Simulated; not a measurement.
# In3GaN4: Ge on a In site

What does Ge on a In site do to the electrons of In3GaN4? The defect is relaxed in a supercell and its densities are compared with the perfect crystal's.

Method: DFT PBE, scalar-relativistic, plane waves, PAW.

### Step 1. The structure to begin with

The structure is trigonal, space group P3m1 (No. 156). Conventional cell: a = 3.493 Å, b = 3.493 Å, c = 11.355 Å, α = 90.00°, β = 90.00°, γ = 120.00°. In (site symmetry 3m) is surrounded by 4 N at 2.15 to 2.17 Å. In (site symmetry 3m) has 4 N at 2.15 to 2.18 Å as nearest neighbours. Around In (site symmetry 3m) lie 4 N at 2.16 to 2.20 Å. Ga (site symmetry 3m) is surrounded by 4 N at 1.95 to 2.09 Å. Around N (site symmetry 3m) lie 1 Ga at 1.95 Å and 3 In at 2.15 Å. N (site symmetry 3m) is surrounded by 4 In at 2.16 to 2.17 Å. N (site symmetry 3m) is surrounded by 3 Ga at 2.09 Å and 1 In at 2.20 Å. Around N (site symmetry 3m) lie 4 In at 2.15 to 2.18 Å.

As a file:

```
In Ga N
1.0
     6.98576    0.00000    0.00000
    -3.49288    6.04985    0.00000
     0.00000    0.00000   11.35486
In Ga N
12 4 16
Direct
  0.00000 0.00000 0.74955
  0.00000 0.50000 0.74955
  0.50000 0.00000 0.74955
  0.50000 0.50000 0.74955
  0.16667 0.33333 0.00844
  0.16667 0.83333 0.00844
  0.66667 0.33333 0.00844
  0.66667 0.83333 0.00844
  0.16667 0.33333 0.49052
  0.16667 0.83333 0.49052
  0.66667 0.33333 0.49052
  0.66667 0.83333 0.49052
  0.00000 0.00000 0.24674
  0.00000 0.50000 0.24674
  0.50000 0.00000 0.24674
  0.50000 0.50000 0.24674
  0.00000 0.00000 0.07472
  0.00000 0.50000 0.07472
  0.50000 0.00000 0.07472
  0.50000 0.50000 0.07472
  0.00000 0.00000 0.55810
  0.00000 0.50000 0.55810
  0.50000 0.00000 0.55810
  0.50000 0.50000 0.55810
  0.16667 0.33333 0.29641
  0.16667 0.83333 0.29641
  0.66667 0.33333 0.29641
  0.66667 0.83333 0.29641
  0.16667 0.33333 0.81631
  0.16667 0.83333 0.81631
  0.66667 0.33333 0.81631
  0.66667 0.83333 0.81631
```

The runs take a perfect supercell of 32 atoms; the defect goes to fractional position (0.000, 0.000, 0.750).

### Step 2. The perfect supercell

input.yaml

```yaml
crystal:
  lattice:
    - [6.98576, 0.0, 0.0]
    - [-3.49288, 6.049846, 0.0]
    - [0.0, 0.0, 11.354861]
  atoms:
    - { symbol: In, position: [0.0, 0.0, 0.749555] }
    - { symbol: In, position: [0.0, 0.5, 0.749555] }
    - { symbol: In, position: [0.5, 0.0, 0.749555] }
    - { symbol: In, position: [0.5, 0.5, 0.749555] }
    - { symbol: In, position: [0.166667, 0.333333, 0.00844] }
    - { symbol: In, position: [0.166667, 0.833333, 0.00844] }
    - { symbol: In, position: [0.666667, 0.333333, 0.00844] }
    - { symbol: In, position: [0.666667, 0.833333, 0.00844] }
    - { symbol: In, position: [0.166667, 0.333333, 0.490524] }
    - { symbol: In, position: [0.166667, 0.833333, 0.490524] }
    - { symbol: In, position: [0.666667, 0.333333, 0.490524] }
    - { symbol: In, position: [0.666667, 0.833333, 0.490524] }
    - { symbol: Ga, position: [0.0, 0.0, 0.246741] }
    - { symbol: Ga, position: [0.0, 0.5, 0.246741] }
    - { symbol: Ga, position: [0.5, 0.0, 0.246741] }
    - { symbol: Ga, position: [0.5, 0.5, 0.246741] }
    - { symbol: "N", position: [0.0, 0.0, 0.074718] }
    - { symbol: "N", position: [0.0, 0.5, 0.074718] }
    - { symbol: "N", position: [0.5, 0.0, 0.074718] }
    - { symbol: "N", position: [0.5, 0.5, 0.074718] }
    - { symbol: "N", position: [0.0, 0.0, 0.5581] }
    - { symbol: "N", position: [0.0, 0.5, 0.5581] }
    - { symbol: "N", position: [0.5, 0.0, 0.5581] }
    - { symbol: "N", position: [0.5, 0.5, 0.5581] }
    - { symbol: "N", position: [0.166667, 0.333333, 0.296412] }
    - { symbol: "N", position: [0.166667, 0.833333, 0.296412] }
    - { symbol: "N", position: [0.666667, 0.333333, 0.296412] }
    - { symbol: "N", position: [0.666667, 0.833333, 0.296412] }
    - { symbol: "N", position: [0.166667, 0.333333, 0.816308] }
    - { symbol: "N", position: [0.166667, 0.833333, 0.816308] }
    - { symbol: "N", position: [0.666667, 0.333333, 0.816308] }
    - { symbol: "N", position: [0.666667, 0.833333, 0.816308] }
basis:
  ecutwfc: 420
  fft_grid_basis: typed
kpoints:
  mp_grid: { grid: [3, 3, 1] }
hamiltonian:
  xc: pbe
  pseudopotentials: { kind: paw }
scf:
  occupations: { method: gaussian, width: 0.05 }
output:
  forces: true
  stress: false
  eigenvalues: true
  bader: false
  write_density: true
  volumetric_format: npy
```

Run with:

```sh
$ dft run input.yaml --threads 4 --pin off --max-ram 10240MiB --backend cpu --events-out ev --progress --plain --runs-dir out
```

Output (excerpt; [...] marks lines left out):

```text
Warning: the atoms were moved onto the symmetric positions of the space group found under crystal.symmetry.tolerance 1.0e-5 (fractional; no operation is sought that the atoms, as they stand in a round, miss by more than twice it, and no atom is moved by as much as it), and the run uses [...]
Warning: RAYON_NUM_THREADS=4 ignored (pool sized by the plan → 4); use --threads N
[...]
Pseudopotentials: kind: paw
Pseudopotential: In, paw, valence charge 13, recommended cutoff 420 eV (normal), In.paw
Pseudopotential: Ga, paw, valence charge 13, recommended cutoff 420 eV (normal), Ga.paw
Pseudopotential: N, paw, valence charge 5, recommended cutoff 420 eV (normal), N.paw
Functional definition: PBE
[...]
Crystal: 32 atoms, lattice volume = 479.888 Å³
[...]
SCF iter   1: F=—  HF=-88449.330242 eV  |F-HF|=—  |Δ(HF+E_count)|=         —  Δρ=3.18e-3  dr2=1.04e-1  ethr=1.77e-3  ⟨swp⟩=6.0  Hψ=1927  notcnv=0
[...]
SCF iter   8: F=-88449.317495 eV  HF=-88449.317495 eV  |F-HF|=1.23e-8  |Δ(HF+E_count)|=   3.74e-8  Δρ=2.24e-6  dr2=3.01e-8  ethr=3.47e-11  ⟨swp⟩=10.0  Hψ=1860  notcnv=0
[...]
SCF converged after 8 iterations
Free energy (F): -88449.317495 eV
[...]
E sigma→0 (E₀):  -88449.314333 eV
Entropy (-TS):   -0.006323 eV (-0.198 meV/atom)
Fermi energy:    9.077525 eV
[...]
--- Forces (eV/Å), atoms counted from 1 ---
  atom   1  In     0.00000000     0.00000000    -0.03043523
  atom   2  In     0.00000000     0.00000000    -0.03043523
  atom   3  In    -0.00000000     0.00000000    -0.03043523
  atom   4  In    -0.00000000     0.00000000    -0.03043523
  atom   5  In     0.00000000    -0.00000000     0.02681770
  atom   6  In     0.00000000    -0.00000000     0.02681770
  atom   7  In     0.00000000    -0.00000000     0.02681770
  atom   8  In     0.00000000    -0.00000000     0.02681770
[...]
--- Band table (eV) ---
[...]
```

It took 13 s on 4 threads of Arm Neoverse N1, shared host; peak memory 1.4 GiB.

[end of part 1 of 3]
